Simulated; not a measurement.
# Y2S3: a trial structure relaxed, part 2 of 2

Where does Y2S3 go from the start given, structure listed in a database for this formula (P2_1/m, No. 11)?

DFT PBE, scalar-relativistic, plane waves, PAW. Earlier steps stand in the parts before.

### 3 The relaxation

The input, input.yaml:

```yaml
crystal:
  lattice:
    - [10.205179926, 0.0, 0.0]
    - [0.0, 4.03355152, 0.0]
    - [-2.6559301522, 0.0, 17.4297404193]
  atoms:
    - { symbol: "Y", position: [0.18882634, 0.75, 0.02049649] }
    - { symbol: "Y", position: [0.81117366, 0.25, 0.97950351] }
    - { symbol: "Y", position: [0.12430139, 0.75, 0.43019717] }
    - { symbol: "Y", position: [0.87569861, 0.25, 0.56980283] }
    - { symbol: "Y", position: [0.82972478, 0.75, 0.78131047] }
    - { symbol: "Y", position: [0.17027522, 0.25, 0.21868953] }
    - { symbol: "Y", position: [0.18734354, 0.75, 0.72054924] }
    - { symbol: "Y", position: [0.81265646, 0.25, 0.27945076] }
    - { symbol: "Y", position: [0.48661205, 0.75, 0.39880834] }
    - { symbol: "Y", position: [0.51338795, 0.25, 0.60119166] }
    - { symbol: "Y", position: [0.54890949, 0.75, 0.11467272] }
    - { symbol: "Y", position: [0.45109051, 0.25, 0.88532728] }
    - { symbol: S, position: [0.05162712, 0.75, 0.57525459] }
    - { symbol: S, position: [0.94837288, 0.25, 0.42474541] }
    - { symbol: S, position: [0.26927806, 0.75, 0.87300842] }
    - { symbol: S, position: [0.73072194, 0.25, 0.12699158] }
    - { symbol: S, position: [0.61563511, 0.75, 0.96699001] }
    - { symbol: S, position: [0.38436489, 0.25, 0.03300999] }
    - { symbol: S, position: [0.63843466, 0.75, 0.28222952] }
    - { symbol: S, position: [0.36156534, 0.25, 0.71777048] }
    - { symbol: S, position: [0.00718769, 0.75, 0.26804989] }
    - { symbol: S, position: [0.99281231, 0.25, 0.73195011] }
    - { symbol: S, position: [0.71056416, 0.75, 0.63096428] }
    - { symbol: S, position: [0.28943584, 0.25, 0.36903572] }
    - { symbol: S, position: [0.95077477, 0.75, 0.92427986] }
    - { symbol: S, position: [0.04922523, 0.25, 0.07572014] }
    - { symbol: S, position: [0.31888013, 0.75, 0.18211985] }
    - { symbol: S, position: [0.68111987, 0.25, 0.81788015] }
    - { symbol: S, position: [0.36794323, 0.75, 0.53144994] }
    - { symbol: S, position: [0.63205677, 0.25, 0.46855006] }
basis:
  ecutwfc: 420
kpoints:
  mp_grid: { grid: [4, 8, 2] }
hamiltonian:
  xc: pbe
scf:
  occupations: { method: gaussian, width: 0.02 }
output:
  forces: true
  stress: true
  eigenvalues: true
relax:
  adjacent_minimum: "off"
  f_tol: 0.01
  max_steps: 80
  cell: { stress_tol: 0.05 }
```

On the command line:

```console
$ dft run input.yaml --threads 4 --pin off --max-ram 10240MiB --backend cpu --events-out ev --progress --plain --runs-dir out
```

The program printed:

```text
Warning: RAYON_NUM_THREADS=4 ignored (pool sized by the plan → 4); use --threads N
Engine: dft, aarch64-unknown-linux-gnu
Pseudopotentials: kind: paw
Pseudopotential: Y, paw, valence charge 11, recommended cutoff 420 eV (normal), Y.paw
Pseudopotential: S, paw, valence charge 6, recommended cutoff 420 eV (normal), S.paw
Functional definition: PBE
  parameter kappa = 0.804
  parameter beta = 0.06672455060314922
  exchange = pbe_x(kappa = kappa, mu = beta*pi^2/3)
  correlation = pbe_c(beta = beta)
Crystal: 30 atoms, lattice volume = 717.462 Å³
Basis set: ecut = 420 eV, 14065 PW (Γ), exchange–correlation on 144×54×240 points (8 copies of the dense FFT grid, shifted against one another)
Bands: 150, of which v1, the nominal top of the filled ones, is band 120 counted from 1 (119 counted from 0)
Symmetry: 4 space group operations
Space group: P21/m (ITA 11), of the structure as read, at distance tolerance 9.0e-5 Å
k-points: 30 of 64
Non-local potential: Y, projectors of the file, l = 0: 3, l = 1: 2, l = 2: 2, l = 3: 1
Non-local potential: S, projectors of the file, l = 0: 2, l = 1: 2, l = 2: 2
PAW form: soft (Blöchl's): semilocal exchange-correlation on the pseudo side does not see the compensation charge
PAW one-centre angular grid: Y, 590 points (default); XC on 64 Gauss nodes
PAW one-centre angular grid: S, 110 points (default); XC on 64 Gauss nodes
Initial density: superposition of atomic densities (neutral atoms: chi_scale 0, normalization atom), corrected by the library's trained network
Initial wavefunctions: pseudopotential atomic-orbital guess
Functional: x = pbe(κ = 0.804, μ = 0.2195149727645171), c = pbe(β = 0.06672455060314922)
SCF iter   1: F=—  HF=-62484.470075 eV  |F-HF|=—  |Δ(HF+E_count)|=         —  Δρ=1.60e-3  dr2=2.25e-2  ethr=1.77e-3  ⟨swp⟩=5.8  Hψ=17673  notcnv=0  defer=218
preconditioner: auto → Resta (q_TF=auto, 2.273 Å⁻¹)  ε∞=5.5  [insulator: Δε(μ)=1.529 eV  Ē_g=7.869 eV  σ=0.020 eV  W_gap=1.00  n_scr=148 (ndim 8)  ℏωp=16.6 eV  f_vac=0.020  D(μ)=0.00/eV (n_scr^D=0)  ε∞_Penn≈5.5]
SCF iter   2: F=—  HF=-62484.474366 eV  |F-HF|=—  |Δ(HF+E_count)|=   4.29e-3  Δρ=8.96e-4  dr2=5.27e-3  ethr=9.36e-6  ⟨swp⟩=2.3  Hψ=7392  notcnv=0  defer=711
SCF iter   3: F=—  HF=-62484.478100 eV  |F-HF|=—  |Δ(HF+E_count)|=   3.73e-3  Δρ=1.70e-4  dr2=3.10e-4  ethr=2.20e-6  ⟨swp⟩=2.0  Hψ=5565  notcnv=0  defer=711
SCF iter   4: F=—  HF=-62484.478260 eV  |F-HF|=—  |Δ(HF+E_count)|=   1.60e-4  Δρ=4.19e-5  dr2=2.04e-5  ethr=1.29e-7  ⟨swp⟩=2.3  Hψ=6202  notcnv=0  defer=711
SCF iter   5: F=—  HF=-62484.478960 eV  |F-HF|=—  |Δ(HF+E_count)|=   7.00e-4  Δρ=1.37e-5  dr2=2.49e-6  ethr=8.51e-9  ⟨swp⟩=2.0  Hψ=6129  notcnv=0  defer=711
SCF iter   6: F=—  HF=-62484.478963 eV  |F-HF|=—  |Δ(HF+E_count)|=   2.34e-6  Δρ=4.30e-6  dr2=2.51e-7  ethr=1.04e-9  ⟨swp⟩=2.0  Hψ=5850  notcnv=0  defer=711
SCF iter   7: F=-62484.478963 eV  HF=-62484.478963 eV  |F-HF|=2.54e-8  |Δ(HF+E_count)|=   3.24e-7  Δρ=1.46e-6  dr2=2.73e-8  ethr=4.17e-11  ⟨swp⟩=13.3  Hψ=21193  notcnv=0
SCF 1 converged in 7 iterations: F = -62484.478963 eV  dr2 = 2.73e-8
relax step   1: F+E_penalty+E_count = -62484.47896300 eV  Δ(F+E_penalty+E_count) = +0.000e0 eV  max|allowed force component| = 3.119e-2 eV/Å  Δτ_max = 0.0000 Å  P = +0.253 GPa  Ω = 717.462 Å³  (7 SCF iters, dr2 threshold 1.00e-7 eV, accepted)
[... 13 lines left out ...]
relax step   2: F+E_penalty+E_count = -62484.47746105 eV  Δ(F+E_penalty+E_count) = +1.502e-3 eV  max|allowed force component| = 5.283e-2 eV/Å  Δτ_max = 0.0151 Å  P = -0.335 GPa  Ω = 723.153 Å³  energy of the carried Pulay correction = -1.143e-4 eV  (6 SCF iters, dr2 threshold 1.97e-7 eV, rejected (line search))
[... 13 lines left out ...]
relax step   3: F+E_penalty+E_count = -62484.48188713 eV  Δ(F+E_penalty+E_count) = -2.924e-3 eV  max|allowed force component| = 8.765e-3 eV/Å  Δτ_max = 0.0074 Å  P = -0.001 GPa  Ω = 719.933 Å³  energy of the carried Pulay correction = -4.972e-5 eV  (8 SCF iters, accepted)
[... 8 lines left out ...]
relax step   4: F+E_penalty+E_count = -62484.48193363 eV  Δ(F+E_penalty+E_count) = -4.651e-5 eV  max|allowed force component| = 8.768e-3 eV/Å  Δτ_max = 0.0000 Å  P = -0.001 GPa  Ω = 719.933 Å³  stress off target by 6.16e-3 GPa  SCF on the basis re-selected at this cell (its energy is not comparable with the rows above)  (4 SCF iters)
basis re-selected at this cell: Δ(F+E_penalty+E_count) = -4.651e-5 eV, ΔP = -0.000 GPa vs the last step (what re-selecting the basis moved, of the pressure what is left beyond the Pulay correction that the steps carried, after the strain that the cell walked since its last selection, with what the two solves' SCF thresholds leave and, on support functions, any second-order correction that the steps lacked; it is no measure of the basis error at this ecutwfc). This SCF's stress stands 6.16e-3 GPa from its target on what of the cell is left free (relax.cell.stress_tol is 5.00e-2 GPa) and its largest allowed force component is 8.77e-3 eV/Å (relax.f_tol is 1.00e-2 eV/Å): within both
SCF converged after 4 iterations
Free energy (F): -62484.481934 eV
Harris-Foulkes:  -62484.481934 eV  (|F-HF|=1.31e-10)
Internal energy: -62484.481934 eV  (E = F + TS)
E sigma→0 (E₀):  -62484.481934 eV
Fermi energy:    8.009997 eV
--- Per-component energies (eV) ---
  E_band       = -1484.692715
  E_kinetic    = 5594.189250
  E_local      = -10130.253309  (includes V_loc(G=0)·N_el)
  E_nonlocal   = 1101.725554
  E_hartree    = 3332.893822
  E_xc         = -3849.979550
  E_vxc        = -3991.118022  (∫ρ·V_xc dr)
  E_paw        = -44708.190679  (= ΣΔE_a)
  E_vpaw       = -725.023890  (= ΣTr[D̂ρ^β])
  E_aug_tail   = 0.000067  (compensation charges beyond the density's cutoff)
  E_ewald      = -13824.867088
  E_smearing   = -0.000000  (= −TS)
  E_closure    = -0.000000  (closes the sum)
  Σ components = -62484.481934   (vs F -62484.481934, Δ=0.00e0)
--- Forces (eV/Å), atoms counted from 1 ---
  atom   1  Y      0.00454567     0.00000000     0.00007704
  atom   2  Y     -0.00454567     0.00000000    -0.00007704
  atom   3  Y     -0.00425608     0.00000000    -0.00770218
  atom   4  Y      0.00425608     0.00000000     0.00770218
  atom   5  Y     -0.00236556     0.00000000     0.00588525
  atom   6  Y      0.00236556     0.00000000    -0.00588525
  atom   7  Y      0.00576739     0.00000000     0.00184534
  atom   8  Y     -0.00576739     0.00000000    -0.00184534
  atom   9  Y     -0.00365312     0.00000000     0.00876802
  atom  10  Y      0.00365312     0.00000000    -0.00876802
  atom  11  Y      0.00204748     0.00000000     0.00161278
  atom  12  Y     -0.00204748     0.00000000    -0.00161278
  atom  13  S     -0.00206888     0.00000000    -0.00423398
  atom  14  S      0.00206888     0.00000000     0.00423398
  atom  15  S      0.00121639     0.00000000    -0.00246065
  atom  16  S     -0.00121639     0.00000000     0.00246065
  atom  17  S     -0.00677297     0.00000000     0.00510915
  atom  18  S      0.00677297     0.00000000    -0.00510915
  atom  19  S      0.00014155     0.00000000    -0.00329209
  atom  20  S     -0.00014155     0.00000000     0.00329209
  atom  21  S      0.00327997     0.00000000     0.00449199
  atom  22  S     -0.00327997     0.00000000    -0.00449199
  atom  23  S     -0.00275402     0.00000000     0.00115058
  atom  24  S      0.00275402     0.00000000    -0.00115058
  atom  25  S      0.00304327     0.00000000     0.00082412
  atom  26  S     -0.00304327     0.00000000    -0.00082412
  atom  27  S     -0.00459043     0.00000000    -0.00552369
  atom  28  S      0.00459043     0.00000000     0.00552369
  atom  29  S      0.00200552     0.00000000     0.00154366
  atom  30  S     -0.00200552     0.00000000    -0.00154366
  max |Σ_I F_I| component: 2.17e-19 eV/Å
--- Stress (GPa, compression-positive) ---
       -0.005140       0.000000       0.002104
        0.000000      -0.002563       0.000000
        0.002104       0.000000       0.005773
  P = ⅓ Tr σ = -0.0006 GPa (-0.006 kbar)
--- Band table (eV; the first three rows and the last of 30) ---
  k-point 0: bands = ["-34.9907", "-34.9859", "-34.8676", "-34.8650", "-34.8010", "-34.8010", "-34.5740", "-34.5725", "-34.5414", "-34.5413", "-34.4805", "-34.4782", "-15.0657", "-15.0422", "-15.0076", "-14.9525", "-14.9476", "-14.9287", "-14.9017", "-14.8875", "-14.8783", "-14.8477", "-14.8422", "-14.8397", "-14.8363", "-14.8315", "-14.8027", "-14.7990", "-14.7455", "-14.7455", "-14.6393", "-14.6349", "-14.6293", "-14.6138", "-14.5877", "-14.5868", "-14.5756", "-14.5495", "-14.5466", "-14.5396", "-14.5129", "-14.5127", "-14.5106", "-14.4746", "-14.4568", "-14.4514", "-14.4451", "-14.4425", "-5.0681", "-4.7742", "-4.7477", "-4.4471", "-4.3825", "-4.2511", "-4.2037", "-4.1498", "-4.1117", "-4.0574", "-3.9910", "-3.9076", "-3.9003", "-3.8376", "-3.8338", "-3.7043", "-3.6592", "-3.5879", "3.4179", "3.5074", "3.6026", "3.6809", "3.8034", "3.8612", "3.9035", "3.9387", "4.1383", "4.1763", "4.2124", "4.3295", "4.3532", "4.5352", "4.5383", "4.6653", "4.6803", "4.7233", "4.7299", "4.7712", "4.7934", "4.8140", "4.8628", "4.8869", "5.0439", "5.0813", "5.2151", "5.2805", "5.3898", "5.3951", "5.5172", "5.5174", "5.5466", "5.6875", "5.7421", "5.7583", "5.8745", "5.9612", "6.0864", "6.1076", "6.1559", "6.2079", "6.2498", "6.3187", "6.3400", "6.3690", "6.4215", "6.5740", "6.6064", "6.7574", "6.7711", "6.8095", "7.0526", "7.2583", "8.7617", "8.9916", "9.1101", "9.2428", "9.5356", "9.7154", "9.9797", "10.0762", "10.2771", "10.4384", "10.5117", "10.5351", "10.5753", "10.6307", "10.6736", "10.6842", "10.7710", "10.8943", "10.9163", "10.9247", "11.0092", "11.0340", "11.0678", "11.1957", "11.2102", "11.2711", "11.2790", "11.3353", "11.3936", "11.4691"]
[... 3 lines left out ...]
--- Relaxed structure (3 steps of the walk, 2 accepted, 1 SCFs on fresh bases) ---
  F+E_penalty+E_count = -62484.48193363 eV   max|allowed force component| = 8.768e-3 eV/Å   (the final SCF, on the basis selected at the relaxed cell)
  cell:  # Å, volume = 719.9330 Å³
    - [10.21193951344987, -2.984872065303552e-19, 0.0026885337442099306]
    - [-1.1797572745716116e-19, 4.0386177557406215, -1.2437387746534921e-18]
    - [-2.653097526675004, -5.296748682621866e-18, 17.455557125470897]
  atoms:
    - { symbol: Y, position: [0.18888164601352378, 0.7499999999999998, 0.020481775409135036] }
    - { symbol: Y, position: [0.8111183539864762, 0.24999999999999994, 0.979518224590865] }
    - { symbol: Y, position: [0.12416070043788285, 0.7499999999999998, 0.430027444085485] }
    - { symbol: Y, position: [0.8758392995621171, 0.24999999999999994, 0.569972555914515] }
    - { symbol: Y, position: [0.8296587170090705, 0.7499999999999998, 0.7814785425957235] }
    - { symbol: Y, position: [0.17034128299092952, 0.24999999999999994, 0.2185214574042764] }
    - { symbol: Y, position: [0.18758600170604217, 0.7499999999999998, 0.7205714014453063] }
    - { symbol: Y, position: [0.8124139982939578, 0.24999999999999994, 0.2794285985546936] }
    - { symbol: Y, position: [0.48672355245246335, 0.7499999999999998, 0.39912501130745875] }
    - { symbol: Y, position: [0.5132764475475365, 0.24999999999999994, 0.6008749886925411] }
    - { symbol: Y, position: [0.5489354899106218, 0.7499999999999998, 0.11469188104431109] }
    - { symbol: Y, position: [0.4510645100893779, 0.24999999999999994, 0.8853081189556888] }
    - { symbol: S, position: [0.05166673285662855, 0.7499999999999998, 0.5752078588973222] }
    - { symbol: S, position: [0.9483332671433715, 0.24999999999999994, 0.42479214110267777] }
    - { symbol: S, position: [0.26924629619828633, 0.7499999999999998, 0.8730074353690179] }
    - { symbol: S, position: [0.7307537038017137, 0.24999999999999994, 0.126992564630982] }
    - { symbol: S, position: [0.6154847522268967, 0.7499999999999998, 0.9670878591056428] }
    - { symbol: S, position: [0.38451524777310336, 0.24999999999999994, 0.03291214089435693] }
    - { symbol: S, position: [0.6381171388790474, 0.7499999999999998, 0.2819546435661215] }
    - { symbol: S, position: [0.3618828611209527, 0.24999999999999994, 0.7180453564338782] }
    - { symbol: S, position: [0.007342035810349486, 0.7499999999999998, 0.26821352437381984] }
    - { symbol: S, position: [0.9926579641896504, 0.24999999999999994, 0.7317864756261802] }
    - { symbol: S, position: [0.7103285750746811, 0.7499999999999998, 0.6308897054511461] }
    - { symbol: S, position: [0.2896714249253188, 0.24999999999999994, 0.3691102945488539] }
    - { symbol: S, position: [0.9509529161461008, 0.7499999999999998, 0.9243588326225208] }
    - { symbol: S, position: [0.04904708385389915, 0.24999999999999994, 0.07564116737747902] }
    - { symbol: S, position: [0.31865794809030035, 0.7499999999999998, 0.18170092232657148] }
    - { symbol: S, position: [0.6813420519096995, 0.24999999999999994, 0.8182990776734284] }
    - { symbol: S, position: [0.36772824268181126, 0.7499999999999998, 0.531496840101694] }
    - { symbol: S, position: [0.6322717573181889, 0.24999999999999994, 0.4685031598983058] }
```

It took 4.8 min on 4 threads of Arm Neoverse V2, shared host; peak memory 3.7 GiB.

The steps of the relaxation:

```
step  energy from step 1 (eV/cell)  largest force component (eV/Å)  pressure (GPa)  volume (Å³)
   1                        0.0000                          0.0312            0.25       717.46
   2                        0.0015                          0.0528           -0.34       723.15
   3                       -0.0029                          0.0088            0.00       719.93
   4                       -0.0030                          0.0088            0.00       719.93
```

Step 1 is the start. Step 4 repeats the geometry before it on a plane-wave basis chosen anew for that cell, so its energy need not be comparable with the rows above. Step 2 was tried and not accepted.

|  | before | after | change |
| --- | --- | --- | --- |
| a (Å) | 10.205 | 10.212 | +0.1 % |
| b (Å) | 4.034 | 4.039 | +0.1 % |
| c (Å) | 17.631 | 17.656 | +0.1 % |
| β (°) | 98.66 | 98.63 | 0.0 % |
| volume (Å³/atom) | 23.92 | 24.00 | +0.3 % |
| shortest distance (Å) | 2.635 | 2.638 | +0.1 % |
| space group (0.01 Å) | P2_1/m | P2_1/m | same |

Forces and stress were held to the start's 4 operations: a distortion of lower symmetry was not tested.

### 4 Results

The summary covers parts 1 to 2. Changes of volume or cell count from the first structure of part 1.

Formation energies count from the elements, computed with the same settings in runs not shown here.

| quantity | value |
| --- | --- |
| cell | a = 10.212 Å, b = 4.039 Å, c = 17.656 Å, α = 90.00°, β = 98.63°, γ = 90.00° |
| space group | P2_1/m (No. 11) |
| volume | 24.00 Å³/atom |
| gap on the mesh | 1.50 eV |
| formation energy from the elements | -2.113 eV/atom |

The space group stayed P2_1/m, and from the first guess the volume went from 23.92 to 24.00 Å³/atom. With -2.11 eV/atom it lies under the elements, which doesn't yet make it stable against other compounds of them.

These are semilocal Kohn-Sham gaps, which aren't the measured quantity. Such gaps usually fall short of the measured ones.
